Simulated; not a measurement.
# Am³²⁺ in [Kr] 4d10 4f14 5p3: an all-electron calculation

The task here is to estimate one member of a computed series from the others.

Method: Dirac Kohn-Sham, BP86, spin-unpolarised, spherical densities, point nucleus; open shells are shared between the two j in proportion to 2j + 1. Code: a radial shooting solver on a logarithmic mesh, Libxc functionals.

## What is computed

* element: americium (Z = 95)
* charge: +32
* electrons: 63
* configuration: [Kr] 4d10 4f14 5p3

Outer shells as boxes (Hund's rule):

Am³²⁺
```
[Kr] core
4d [↑↓][↑↓][↑↓][↑↓][↑↓]
4f [↑↓][↑↓][↑↓][↑↓][↑↓][↑↓][↑↓]
5p [↑ ][↑ ][↑ ]
```

Set-up of the first run:

The run's settings:

```text
Z 95
configuration [Kr] 4d10 4f14 5p3
relativity Dirac
functional b88,p86
spin unpolarised
j_filling average
nucleus point
c 137.035999084
```

The run is started by

```console
$ python run_ks.py task.json out
```

All runs below come from this command, one after another.

One table of the session follows, with a row left open; its other results are not shown here.

Radial moments (bohr):

| level | <r> | outermost maximum (interpolated) | 90 % within | nodes |
| --- | --- | --- | --- | --- |
| 1s1/2 | 0.01299 | 0.00764 | 0.0241 | 0 |
| 2s1/2 | 0.05369 | 0.0461 | 0.0852 | 1 |
| 2p1/2 | 0.04330 | 0.0326 | 0.0736 | 0 |
| 2p3/2 | 0.05395 | 0.0420 | 0.0877 | 0 |
| 3s1/2 | 0.1399 | 0.130 | 0.207 | 2 |
| 3p1/2 | 0.1311 | 0.120 | 0.199 | 1 |
| 3p3/2 | 0.1502 | 0.139 | 0.225 | 1 |
| 3d3/2 | 0.1292 | 0.106 | 0.201 | 0 |
| 3d5/2 | ? | ? | ? | ? |
| 4s1/2 | 0.3010 | 0.289 | 0.431 | 3 |
| 4p1/2 | 0.2985 | 0.284 | 0.432 | 2 |
| 4p3/2 | 0.3340 | 0.319 | 0.481 | 2 |
| 4d3/2 | 0.3276 | 0.305 | 0.483 | 1 |
| 4d5/2 | 0.3378 | 0.315 | 0.497 | 1 |
| 4f5/2 | 0.3191 | 0.264 | 0.488 | 0 |
| 4f7/2 | 0.3238 | 0.268 | 0.494 | 0 |
| 5p1/2 | 0.5875 | 0.580 | 0.823 | 3 |
| 5p3/2 | 0.6392 | 0.636 | 0.893 | 3 |

Estimate the missing values for 3d5/2.

As computed: <r>: 0.1347; outermost maximum (interpolated): 0.111; 90 % within: 0.208; nodes: 0. In the column «<r>» it lies between 3p1/2 (0.1311) and 3s1/2 (0.1399).

Limits of these values: This is not the tabulated ground configuration, so its levels and sizes aren't those of the ground state, and no measured value stands beside it.

The run behind this took 0.16 s of wall time on one thread (processor not recorded).
